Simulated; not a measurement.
# Al: a line through an energy map

How does the energy of Al (Fm-3m, No. 225; 1 atom in the cell) vary with c/a of the conventional cell, at volume per atom = 15.92 Å³?

Method: DFT LDA+D3(BJ), scalar-relativistic, plane waves, PAW.

27 further runs of the same task are left out: 27 set aside as unsound or not needed.

## (1) The starting structure

It takes space group Fm-3m (No. 225, cubic). The conventional cell has a = 3.925 Å, b = 3.925 Å, c = 3.925 Å, α = 90.00°, β = 90.00°, γ = 90.00°. Al (site symmetry m-3m) is surrounded by 12 Al at 2.78 Å.

As a file:

```cif
data_structure
_symmetry_space_group_name_H-M 'Fm-3m'
_symmetry_Int_Tables_number 225
_cell_length_a 3.9249
_cell_length_b 3.9249
_cell_length_c 3.9249
_cell_angle_alpha 90.000
_cell_angle_beta 90.000
_cell_angle_gamma 90.000
_cell_volume 60.46
loop_
_atom_site_label
_atom_site_type_symbol
_atom_site_symmetry_multiplicity
_atom_site_Wyckoff_symbol
_atom_site_fract_x
_atom_site_fract_y
_atom_site_fract_z
_atom_site_occupancy
Al1 Al 4 a 0.00000 0.00000 0.00000 1
```

It is the result of an earlier relaxation at this level (volume 15.12 Å³/atom; gap on the mesh: none (metal)).

## (2) The scan

The energy is mapped over volume and the cell's shape.

First coordinate, volume per atom: 7 values from 12.70 to 17.53 Å³. Second coordinate, c/a of the conventional cell: 9 values from 0.629 to 1.167.

Nothing else is relaxed (symmetry fixes all fractional coordinates). Energies count from the relaxed crystal. Points are written as (first, second).

## (3) The run at (15.92 Å³, 0.629)

input.yaml reads:

```yaml
crystal:
  lattice:
    - [0.0, 2.330198777, 1.4661610705]
    - [2.330198777, 0.0, 1.4661610705]
    - [2.330198777, 2.330198777, 0.0]
  atoms:
    - { symbol: Al, position: [0.0, 0.0, 0.0] }
basis:
  ecutwfc: 420
kpoints:
  mp_grid: { grid: [22, 22, 22] }
hamiltonian:
  xc: lda
  pseudopotentials: { kind: paw, paw: { folder: soft_1 } }
  dispersion: d3bj
scf:
  occupations: { method: gaussian, width: 0.15 }
output:
  forces: true
  stress: true
  eigenvalues: true
```

Command:

```bash
dft run input.yaml --threads 1 --pin off --max-ram 2048MiB --backend cpu --events-out ev --progress --plain --runs-dir out
```

What it wrote, shortened:

```text
Warning: <dir> the record states the generating functional pbe (its physics header spells it `PBE`), which answers neither for hamiltonian.xc's functional nor for the lda family's — results may be inconsistent (PPs are generated against a specific XC)
Warning: the engine holds no damping parameters fitted to this dispersion correction and functional, so the run takes those fitted to pbe (hamiltonian.dispersion, under Limitations)
Warning: RAYON_NUM_THREADS=1 ignored (pool sized by the plan → 1); use --threads N
[...]
Pseudopotentials: kind: paw
Pseudopotential: Al, paw, valence charge 3, recommended cutoff 420 eV (normal), <dir>
Functional definition: SPW92
[...]
Crystal: 1 atoms, lattice volume = 15.922 Å³
Basis set: ecut = 420 eV, 329 PW (Γ)
Bands: 6, of which v1, the nominal top of the filled ones, is band 2 counted from 1 (1 counted from 0)
Symmetry: 16 space group operations
Space group: I4/mmm (ITA 139), of the structure as read, at distance tolerance 2.5e-5 Å
k-points: 834 of 10648
[...]
SCF iter   1: F=—  HF=-513.194292 eV  |F-HF|=—  |Δ(HF+E_count)|=         —  Δρ=1.98e-2  dr2=6.77e-2  ethr=3.10e-3  ⟨swp⟩=4.4  Hψ=43792  notcnv=0
[...]
SCF iter   5: F=-513.140593 eV  HF=-513.140593 eV  |F-HF|=3.13e-11  |Δ(HF+E_count)|=   8.39e-9  Δρ=7.17e-7  dr2=7.12e-11  ethr=5.80e-10  ⟨swp⟩=1.1  Hψ=13083  notcnv=0
[...]
SCF converged after 5 iterations
Free energy (F): -513.140593 eV
[...]
E sigma→0 (E₀):  -513.138303 eV
Entropy (-TS):   -0.004580 eV (-4.580 meV/atom)
Fermi energy:    8.088403 eV
[...]
--- Forces (eV/Å), atoms counted from 1 ---
  atom   1  Al    -0.00000000     0.00000000     0.00000000
[...]
--- Stress (GPa, compression-positive) ---
       -1.482539       0.000000       0.000000
        0.000000      -1.482539       0.000000
        0.000000       0.000000      -3.924281
  P = ⅓ Tr σ = -2.2965 GPa (-22.965 kbar)
--- Band table (eV; the first three rows and the last of 834) ---
  k-point 0: bands = ["-3.2410", "19.6615", "22.0455", "22.0455", "22.5380", "22.5380"]
[...]
```

Run time: 9.2 s. Hardware: 1 thread of Arm Neoverse N1, shared host; peak memory 0.35 GiB.

On the map this point reads 100 meV/atom.

## (4) Point (15.92 Å³, 0.680)

input.yaml: that of step 3 with these lines changed.

```diff
@@ -2,5 +2,5 @@
   lattice:
-    - [0.0, 2.330198777, 1.4661610705]
-    - [2.330198777, 0.0, 1.4661610705]
-    - [2.330198777, 2.330198777, 0.0]
+    - [0.0, 2.2709981721, 1.5435974576]
+    - [2.2709981721, 0.0, 1.5435974576]
+    - [2.2709981721, 2.2709981721, 0.0]
   atoms:
```

Command:

```bash
dft run input.yaml --threads 1 --pin off --max-ram 2048MiB --backend cpu --events-out ev --progress --plain --runs-dir out
```

What it wrote, shortened:

```text
Warning: <dir> the record states the generating functional pbe (its physics header spells it `PBE`), which answers neither for hamiltonian.xc's functional nor for the lda family's — results may be inconsistent (PPs are generated against a specific XC)
Warning: the engine holds no damping parameters fitted to this dispersion correction and functional, so the run takes those fitted to pbe (hamiltonian.dispersion, under Limitations)
Warning: RAYON_NUM_THREADS=1 ignored (pool sized by the plan → 1); use --threads N
[...]
[... 3 set-up lines as earlier in the session ...]
[...]
Crystal: 1 atoms, lattice volume = 15.922 Å³
Basis set: ecut = 420 eV, 321 PW (Γ)
Bands: 6, of which v1, the nominal top of the filled ones, is band 2 counted from 1 (1 counted from 0)
[... 2 set-up lines as earlier in the session ...]
k-points: 834 of 10648
[...]
SCF iter   1: F=—  HF=-513.183251 eV  |F-HF|=—  |Δ(HF+E_count)|=         —  Δρ=1.95e-2  dr2=6.71e-2  ethr=3.10e-3  ⟨swp⟩=4.3  Hψ=44067  notcnv=0
[...]
SCF iter   5: F=-513.129680 eV  HF=-513.129680 eV  |F-HF|=3.83e-11  |Δ(HF+E_count)|=   9.56e-9  Δρ=7.07e-7  dr2=7.15e-11  ethr=6.68e-10  ⟨swp⟩=1.1  Hψ=13081  notcnv=0
[...]
SCF converged after 5 iterations
Free energy (F): -513.129680 eV
[...]
E sigma→0 (E₀):  -513.127431 eV
Entropy (-TS):   -0.004499 eV (-4.499 meV/atom)
Fermi energy:    8.105385 eV
[...]
--- Forces (eV/Å), atoms counted from 1 ---
  atom   1  Al    -0.00000000     0.00000000    -0.00000000
[...]
--- Stress (GPa, compression-positive) ---
       -1.904922       0.000000       0.000000
        0.000000      -1.904922       0.000000
        0.000000       0.000000      -3.246351
  P = ⅓ Tr σ = -2.3521 GPa (-23.521 kbar)
--- Band table (eV; the first three rows and the last of 834) ---
  k-point 0: bands = ["-3.2377", "20.7811", "21.7186", "21.7186", "22.8422", "22.8422"]
[...]
```

Wall time 9.2 s (1 thread of Arm Neoverse N1, shared host); peak memory 0.36 GiB.

On the map this point reads 111 meV/atom.

## (5) Point (15.92 Å³, 0.734)

input.yaml: that of step 4 with these lines changed.

```diff
@@ -2,5 +2,5 @@
   lattice:
-    - [0.0, 2.2709981721, 1.5435974576]
-    - [2.2709981721, 0.0, 1.5435974576]
-    - [2.2709981721, 2.2709981721, 0.0]
+    - [0.0, 2.2132545476, 1.6251928143]
+    - [2.2132545476, 0.0, 1.6251928143]
+    - [2.2132545476, 2.2132545476, 0.0]
   atoms:
@@ -21 +21,5 @@
   eigenvalues: true
+  write_density: true
+  write_potential: true
+  elf: true
+  volumetric_format: npy
```

Command:

```bash
dft run input.yaml --threads 1 --pin off --max-ram 2048MiB --backend cpu --events-out ev --progress --plain --runs-dir out
```

What it wrote, shortened:

```text
[...]
SCF converged after 5 iterations
Free energy (F): -513.129414 eV
[...]
E sigma→0 (E₀):  -513.126984 eV
Entropy (-TS):   -0.004860 eV (-4.860 meV/atom)
Fermi energy:    8.107964 eV
[...]
--- Forces (eV/Å), atoms counted from 1 ---
  atom   1  Al    -0.00000000     0.00000000    -0.00000000
[...]
--- Stress (GPa, compression-positive) ---
       -2.762203       0.000000       0.000000
        0.000000      -2.762203      -0.000000
        0.000000       0.000000      -1.607967
  P = ⅓ Tr σ = -2.3775 GPa (-23.775 kbar)
--- Band table (eV; the first three rows and the last of 834) ---
  k-point 0: bands = ["-3.2375", "21.1169", "21.1169", "21.9781", "22.8161", "23.1244"]
[...]
```

It took 13 s on 1 thread of Arm Neoverse N1, shared host; peak memory 0.36 GiB.

The maps below are laid out on this run's own conventional cell (a, b, c = 3.130, 3.130, 3.250 Å).

Density in a lattice plane of the grid's cell (edges 3.13 and 3.25 Å, at 0.000 of the third edge), which holds Al.

Ten even steps from ' ' (0.06 e/Å³) to '@' (0.22 e/Å³):
```
    ..::==**%%@@@@%%##########%%@@@@%%**==::..  
....::==**##@@@@@@%%##########%%@@@@@@##**==::..
----==**##@@@@@@@@%%##########%%@@@@@@@@##**==--
****##%%@@@@@@@@%%%%##########%%%%@@@@@@@@%%##**
%%%%@@@@@@@@@@@@%%##############%%@@@@@@@@@@@@%%
@@@@@@@@@@@@%%%%##################%%%%@@@@@@@@@@
%%%%%%%%%%%%##########################%%%%%%%%%%
################################################
********************##########******************
**********************######********************
********************##########******************
################################################
%%%%%%%%%%%%##########################%%%%%%%%%%
@@@@@@@@@@@@%%%%##################%%%%@@@@@@@@@@
%%%%@@@@@@@@@@@@%%##############%%@@@@@@@@@@@@%%
****##%%@@@@@@@@%%%%##########%%%%@@@@@@@@%%##**
----==**##@@@@@@@@%%##########%%@@@@@@@@##**==--
....::==**##@@@@@@%%##########%%@@@@@@##**==::..
    ..::==**%%@@@@%%##########%%@@@@%%**==::..  
      ..==**%%@@@@%%##########%%@@@@%%**==..    
```
Columns run along the first of these edges and rows up along the second, over one cell in 24 and 20 even steps from the bottom left corner. Atoms in the plane (fractional): Al at (0.00, 0.00).

ELF in the same plane.

Ten even steps from ' ' (0.04) to '@' (0.99):
```
--..    ..::====++++==========++++====::..    ..
        ..--==++++++==========++++++==--..      
    ....--==++++++++==========++++++++==--....  
..::::--==++++++++==============++++++++==--::::
======++++++++++++==============++++++++++++====
==++++++++++++++==================++++++++++++++
======++++==============================++++====
================================================
----------==============================--------
----------------==================--------------
----------==============================--------
================================================
======++++==============================++++====
==++++++++++++++==================++++++++++++++
======++++++++++++==============++++++++++++====
..::::--==++++++++==============++++++++==--::::
    ....--==++++++++==========++++++++==--....  
        ..--==++++++==========++++++==--..      
--..    ..::====++++==========++++====::..    ..
@@==..    ::--==++++==========++++==--::    ..==
```
Columns run along the first of these edges and rows up along the second, over one cell in 24 and 20 even steps from the bottom left corner. Atoms in the plane (fractional): Al at (0.00, 0.00).

Both are smooth fields of the valence electrons: close to the nuclei they are not physical.

The highest ELF values outside the cores: 0.66 on the Al–Al line, 1.0 Å from Al.

Energy on the map's scale: 112 meV/atom.

## (6) Grid point (15.92 Å³, 0.793)

input.yaml reads:

```yaml
crystal:
  lattice:
    - [0.0, 2.1570570895, 1.7109776834]
    - [2.1570570895, 0.0, 1.7109776834]
    - [2.1570570895, 2.1570570895, 0.0]
  atoms:
    - { symbol: Al, position: [0.0, 0.0, 0.0] }
basis:
  ecutwfc: 420
kpoints:
  mp_grid: { grid: [22, 22, 22] }
hamiltonian:
  xc: lda
  pseudopotentials: { kind: paw, paw: { folder: soft_1 } }
  dispersion: d3bj
scf:
  occupations: { method: gaussian, width: 0.15 }
output:
  forces: true
  stress: true
  eigenvalues: true
```

Command:

```bash
dft run input.yaml --threads 1 --pin off --max-ram 2048MiB --backend cpu --events-out ev --progress --plain --runs-dir out
```

What it wrote, shortened:

```text
[...]
SCF converged after 5 iterations
Free energy (F): -513.147649 eV
[...]
E sigma→0 (E₀):  -513.145279 eV
Entropy (-TS):   -0.004742 eV (-4.742 meV/atom)
Fermi energy:    8.080659 eV
[...]
--- Forces (eV/Å), atoms counted from 1 ---
  atom   1  Al    -0.00000000     0.00000000     0.00000000
[...]
--- Stress (GPa, compression-positive) ---
       -4.513289       0.000000       0.000000
        0.000000      -4.513289       0.000000
        0.000000       0.000000       1.348487
  P = ⅓ Tr σ = -2.5594 GPa (-25.594 kbar)
--- Band table (eV; the first three rows and the last of 834) ---
  k-point 0: bands = ["-3.2388", "20.7285", "20.7285", "22.4801", "23.0076", "23.0159"]
[...]
```

It took 9 s on 1 thread of Arm Neoverse N1, shared host; peak memory 0.36 GiB.

On the map this point reads 93 meV/atom.

## (7) Point (15.92 Å³, 0.926)

input.yaml: that of step 6 with these lines changed.

```diff
@@ -2,5 +2,5 @@
   lattice:
-    - [0.0, 2.1570570895, 1.7109776834]
-    - [2.1570570895, 0.0, 1.7109776834]
-    - [2.1570570895, 2.1570570895, 0.0]
+    - [0.0, 2.0487978988, 1.8965722149]
+    - [2.0487978988, 0.0, 1.8965722149]
+    - [2.0487978988, 2.0487978988, 0.0]
   atoms:
```

Command:

```bash
dft run input.yaml --threads 1 --pin off --max-ram 2048MiB --backend cpu --events-out ev --progress --plain --runs-dir out
```

What it wrote, shortened:

```text
[...]
SCF converged after 5 iterations
Free energy (F): -513.217288 eV
[...]
E sigma→0 (E₀):  -513.215022 eV
Entropy (-TS):   -0.004531 eV (-4.531 meV/atom)
Fermi energy:    8.095200 eV
[...]
--- Forces (eV/Å), atoms counted from 1 ---
  atom   1  Al    -0.00000000     0.00000000     0.00000000
[...]
--- Stress (GPa, compression-positive) ---
       -5.407666       0.000000       0.000000
        0.000000      -5.407666       0.000000
        0.000000       0.000000      -0.801275
  P = ⅓ Tr σ = -3.8722 GPa (-38.722 kbar)
--- Band table (eV; the first three rows and the last of 834) ---
  k-point 0: bands = ["-3.2403", "20.5621", "20.5621", "21.3940", "22.3414", "22.5928"]
[...]
```

Run time: 9 s. Hardware: 1 thread of Arm Neoverse N1, shared host; peak memory 0.35 GiB.

On the map this point reads 24 meV/atom.

## (8) Grid point (15.92 Å³, 1.080)

input.yaml: that of step 7 with these lines changed.

```diff
@@ -2,5 +2,5 @@
   lattice:
-    - [0.0, 2.0487978988, 1.8965722149]
-    - [2.0487978988, 0.0, 1.8965722149]
-    - [2.0487978988, 2.0487978988, 0.0]
+    - [0.0, 1.9459921437, 2.1022553128]
+    - [1.9459921437, 0.0, 2.1022553128]
+    - [1.9459921437, 1.9459921437, 0.0]
   atoms:
```

Command:

```bash
dft run input.yaml --threads 1 --pin off --max-ram 2048MiB --backend cpu --events-out ev --progress --plain --runs-dir out
```

What it wrote, shortened:

```text
Warning: <dir> the record states the generating functional pbe (its physics header spells it `PBE`), which answers neither for hamiltonian.xc's functional nor for the lda family's — results may be inconsistent (PPs are generated against a specific XC)
Warning: the engine holds no damping parameters fitted to this dispersion correction and functional, so the run takes those fitted to pbe (hamiltonian.dispersion, under Limitations)
Warning: RAYON_NUM_THREADS=1 ignored (pool sized by the plan → 1); use --threads N
[...]
[... 3 set-up lines as earlier in the session ...]
[...]
Crystal: 1 atoms, lattice volume = 15.922 Å³
Basis set: ecut = 420 eV, 315 PW (Γ)
Bands: 6, of which v1, the nominal top of the filled ones, is band 2 counted from 1 (1 counted from 0)
[... 2 set-up lines as earlier in the session ...]
k-points: 834 of 10648
[...]
SCF iter   1: F=—  HF=-513.271147 eV  |F-HF|=—  |Δ(HF+E_count)|=         —  Δρ=2.10e-2  dr2=7.22e-2  ethr=3.10e-3  ⟨swp⟩=4.4  Hψ=42868  notcnv=0
[...]
SCF iter   5: F=-513.217062 eV  HF=-513.217062 eV  |F-HF|=2.63e-11  |Δ(HF+E_count)|=   1.14e-8  Δρ=7.14e-7  dr2=7.03e-11  ethr=4.95e-10  ⟨swp⟩=1.1  Hψ=13104  notcnv=0
[...]
SCF converged after 5 iterations
Free energy (F): -513.217062 eV
[...]
E sigma→0 (E₀):  -513.214881 eV
Entropy (-TS):   -0.004361 eV (-4.361 meV/atom)
Fermi energy:    8.110730 eV
[...]
--- Forces (eV/Å), atoms counted from 1 ---
  atom   1  Al     0.00000000     0.00000000     0.00000000
[...]
--- Stress (GPa, compression-positive) ---
       -2.255704       0.000000       0.000000
        0.000000      -2.255704       0.000000
        0.000000       0.000000      -6.978420
  P = ⅓ Tr σ = -3.8299 GPa (-38.299 kbar)
--- Band table (eV; the first three rows and the last of 834) ---
  k-point 0: bands = ["-3.2405", "20.2397", "21.1344", "21.1344", "22.4363", "22.4363"]
[...]
```

Run time: 8.9 s. Hardware: 1 thread of Arm Neoverse N1, shared host; peak memory 0.35 GiB.

That is 24 meV/atom from the zero.

## (9) Grid point (15.92 Å³, 1.167)

input.yaml: that of step 8 with these lines changed.

```diff
@@ -2,5 +2,5 @@
   lattice:
-    - [0.0, 1.9459921437, 2.1022553128]
-    - [1.9459921437, 0.0, 2.1022553128]
-    - [1.9459921437, 1.9459921437, 0.0]
+    - [0.0, 1.8965556444, 2.213280437]
+    - [1.8965556444, 0.0, 2.213280437]
+    - [1.8965556444, 1.8965556444, 0.0]
   atoms:
```

Command:

```bash
dft run input.yaml --threads 1 --pin off --max-ram 2048MiB --backend cpu --events-out ev --progress --plain --runs-dir out
```

What it wrote, shortened:

```text
[...]
SCF converged after 5 iterations
Free energy (F): -513.178216 eV
[...]
E sigma→0 (E₀):  -513.176090 eV
Entropy (-TS):   -0.004252 eV (-4.252 meV/atom)
Fermi energy:    8.060900 eV
[...]
--- Forces (eV/Å), atoms counted from 1 ---
  atom   1  Al     0.00000000     0.00000000     0.00000000
[...]
--- Stress (GPa, compression-positive) ---
        1.409284       0.000000       0.000000
        0.000000       1.409284       0.000000
        0.000000       0.000000      -9.582349
  P = ⅓ Tr σ = -2.2546 GPa (-22.546 kbar)
--- Band table (eV; the first three rows and the last of 834) ---
  k-point 0: bands = ["-3.2403", "19.8211", "21.6682", "21.6682", "22.4687", "22.5081"]
[...]
```

Wall time 9.4 s (1 thread of Arm Neoverse N1, shared host); peak memory 0.35 GiB.

On the map this point reads 63 meV/atom.

## (10) The line in numbers

```
c/a of the conventional cell  step  energy (meV/atom)  slope (meV/atom per unit)  pressure (GPa)
                       0.629     3                100                        257           −2.30
                       0.680     4                111                        131           −2.35
                       0.734     5                112                       −104           −2.38
                       0.793     6                 93                       −490           −2.56
                       0.857     –                 55                       −591           −3.12
                       0.926     7                 24                       −330           −3.87
                       1.000     –                 11                          0           −4.27
                       1.080     8                 24                        290           −3.83
                       1.167     9                 63                        624           −2.25
```

Energies count from the relaxed crystal. Rows without a step come from runs not printed here or follow by symmetry. Slopes come from the forces (and the stress, where the cell changes), not from differences of energies.

What this shows: Along the line the energy is lowest at 1.000, 11 meV/atom from the zero. A fit to energies and slopes at the lowest point and its two neighbours puts the minimum at 0.9999, with a curvature of about 4500 meV/atom per (unit)². The highest point computed, at 0.734, lies 100 meV/atom above the lowest. This is one cut through a surface in two coordinates; the map's lowest point lies off it.
